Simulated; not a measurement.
# ZrH4 (singlet): trial inputs and their diagnosis

3 inputs are run for ZrH4 (singlet) as typed; the log has to tell whether the result can be used and what must change.

Method: the settings change from run to run; program: unnamed code, Gaussian basis.

38 further runs of the same task are left out: 18 for a known fault of the program, 6 that didn't finish, 14 set aside as unsound or not needed. Runs told in other sessions of the task aren't counted.

### Step 1. The geometry

The geometry is a PBE0/def2-TZVP stationary point (not a proven minimum) of the parent state, kept for this charge and spin. No spin-orbit coupling is included. Elements past krypton take def2 core potentials.

5 atoms, charge 0, spin multiplicity 1.

Atoms are counted from 1 here; the program's logs count them from 0.

Bond lengths: Zr1–H2 1.937 Å, Zr1–H3 1.937 Å, Zr1–H4 1.937 Å, Zr1–H5 1.937 Å. Angles: H2–Zr1–H3 129.6°, H2–Zr1–H4 27.6°, H2–Zr1–H5 138.7°, H3–Zr1–H4 138.7°, H3–Zr1–H5 27.6°, H4–Zr1–H5 129.6°.

### Step 2. Attempt 1

The input, in.yaml:

```yaml
crystal:
  periodic: [false, false, false]
  atoms:
    - {symbol: Zr, position_ang: [0.000000, 0.028898, 0.000000]}
    - {symbol: H, position_ang: [0.462564, -0.653853, -1.752161]}
    - {symbol: H, position_ang: [0.462564, -0.653853, 1.752161]}
    - {symbol: H, position_ang: [-0.462564, -0.653853, -1.752161]}
    - {symbol: H, position_ang: [-0.462564, -0.653853, 1.752161]}
basis:
  gaussian: {orbitals: def2-SVP, point_charges: [{charge: -0.50, position_ang: [3.250, 0.634, -0.391]}]}
correlation: {active_space: {ras: {orbitals: [8, 0, 43], electrons: 13, max_holes: 2, max_particles: 2}, fixed_orbitals: true}}
accuracy: high
output: {forces: true}
```

On the command line:

```bash
> dft run in.yaml --threads 1 --pin off --events-out ev --progress --plain --max-ram 2393MiB
```

What it wrote:

```text
Functional definition: HF
  name "HF"
  cite "Fock, Z. Phys. 61, 126 (1930) doi:10.1007/BF01340294"
  parent pbe
  exchange = exact_x
  correlation = 0
1143 factors; integrals over basis functions are off by at most 2.8e-9 eV
mean field evaluation 1: about -1321.3521 eV, gradient 1.4e1 eV
mean field evaluation 2: about -1321.3543 eV, gradient 1.4e1 eV
mean field evaluation 4: about -1322.5696 eV, gradient 2.3e0 eV
mean field evaluation 8: about -1322.7461 eV, gradient 3.6e-1 eV
mean field evaluation 16: about -1322.7585 eV, gradient 2.5e-8 eV
mean field evaluation 32: about -1315.3097 eV, gradient 9.8e0 eV
mean field evaluation 64: about -1322.6657 eV, gradient 1.2e0 eV
mean field evaluation 96: about -1322.7585 eV, gradient 5.3e-6 eV
mean field -1322.75852792 eV, -48.6104793032 hartree, gradient 3.4e-8 eV, S^2 0.000000; 6 other end points of the search recorded, 0 dependent functions left out
reference -1322.75852792 eV, -48.6104793032 hartree; 8, 8 occupied and 43, 43 virtual orbitals, 1143 factors
Error: 13 electrons in 51 orbitals form no window around the highest filled level of the reference
```

Run time: 1.4 s. Hardware: 1 thread of Arm Neoverse V1, shared host.

What is wrong: The run stopped with an error. The electron count of the restricted space is wrong. To mend it, count the correlated electrons again.

### Step 3. Attempt 2

The input, in.yaml:

```yaml
crystal:
  periodic: [false, false, false]
  atoms:
    - {symbol: Zr, position_ang: [0.000000, 0.028898, 0.000000]}
    - {symbol: H, position_ang: [0.462564, -0.653853, -1.752161]}
    - {symbol: H, position_ang: [0.462564, -0.653853, 1.752161]}
    - {symbol: H, position_ang: [-0.462564, -0.653853, -1.752161]}
    - {symbol: H, position_ang: [-0.462564, -0.653853, 1.752161]}
basis:
  gaussian: {orbitals: def2-TZVP}
correlation: {method: sc_nevpt2, electrons: outside_noble_gas, active_space: {window: {electrons: 2, orbitals: 2}, places: [1, 2]}}
scf: {lower_state_search: off}
```

Same command.

What it wrote:

```text
Error: invalid value for `correlation.active_space`: name one of window, places and ras
```

Wall time 0.03 s (1 thread of Arm Neoverse V1, shared host).

What is wrong: The run was refused. The active space is defined twice. Fix: keep one definition.

### Step 4. Attempt 3

The input, in.yaml:

```yaml
crystal:
  periodic: [false, false, false]
  atoms:
    - {symbol: Zr, position_ang: [0.000000, 0.028898, 0.000000]}
    - {symbol: H, position_ang: [0.462564, -0.653853, -1.752161]}
    - {symbol: H, position_ang: [0.462564, -0.653853, 1.752161]}
    - {symbol: H, position_ang: [-0.462564, -0.653853, -1.752161]}
    - {symbol: H, position_ang: [-0.462564, -0.653853, 1.752161]}
basis:
  gaussian: {orbitals: def2-TZVP}
correlation: {method: sc_nevpt2, electrons: outside_noble_gas, active_space: {window: {electrons: 2, orbitals: 2}, states: [{multiplicity: 1, irrep: Sigma, weights: [1]}]}}
accuracy: high
```

Launched as before.

What it wrote:

```text
Functional definition: HF
  name "HF"
  cite "Fock, Z. Phys. 61, 126 (1930) doi:10.1007/BF01340294"
  parent pbe
  exchange = exact_x
  correlation = 0
the irreps are read with x along [1.000, 0.000, 0.000], y along [0.000, 0.000, 1.000] and z along [-0.000, -1.000, -0.000] of the geometry given
1259 factors; integrals over basis functions are off by at most 3.1e-9 eV
mean field evaluation 1: about -1321.6968 eV, gradient 1.2e1 eV
mean field evaluation 2: about -1321.6993 eV, gradient 1.2e1 eV
mean field evaluation 4: about -1322.7024 eV, gradient 2.1e0 eV
mean field evaluation 8: about -1322.8235 eV, gradient 2.9e-1 eV
mean field evaluation 16: about -1322.8278 eV, gradient 2.0e-8 eV
mean field evaluation 32: about -1313.8477 eV, gradient 1.3e1 eV
mean field evaluation 64: about -1319.2372 eV, gradient 8.9e-1 eV
mean field evaluation 96: about -1319.8689 eV, gradient 1.1e0 eV
mean field evaluation 128: about -1314.1794 eV, gradient 9.9e0 eV
mean field evaluation 160: about -1322.8322 eV, gradient 2.7e-1 eV
mean field -1322.82776016 eV, -48.6130235409 hartree, gradient 2.0e-8 eV, S^2 0.000000; 10 other end points of the search recorded, 0 dependent functions left out; unrestricted orbitals would lower it
reference -1322.82776016 eV, -48.6130235409 hartree; 8, 8 occupied and 56, 56 virtual orbitals, 1259 factors
Error: the irrep Sigma is not accepted for these orbitals, which take A1, B1, B2, A2, or 1 to 4
```

Wall time 3.1 s (1 thread of Arm Neoverse V1, shared host).

What is wrong: The run stopped with an error. The symmetry label isn't among those of the (sub)group in which the program labels its orbitals. Fix: name an irrep that the log lists.

### Step 5. How the runs ended

```csv
attempt,level,ended,cause,time
1,CISD/def2-SVP,stopped by an error,the electron count of the restricted space is wrong,1.4 s
2,"NEVPT2(2,2)/def2-TZVP",refused,the active space is defined twice,0.03 s
3,"NEVPT2(2,2)/def2-TZVP",stopped by an error,the symmetry label isn't among those of the (sub)group in which the program labels its orbitals,3.1 s
```

2 stopped by an error, 1 refused.
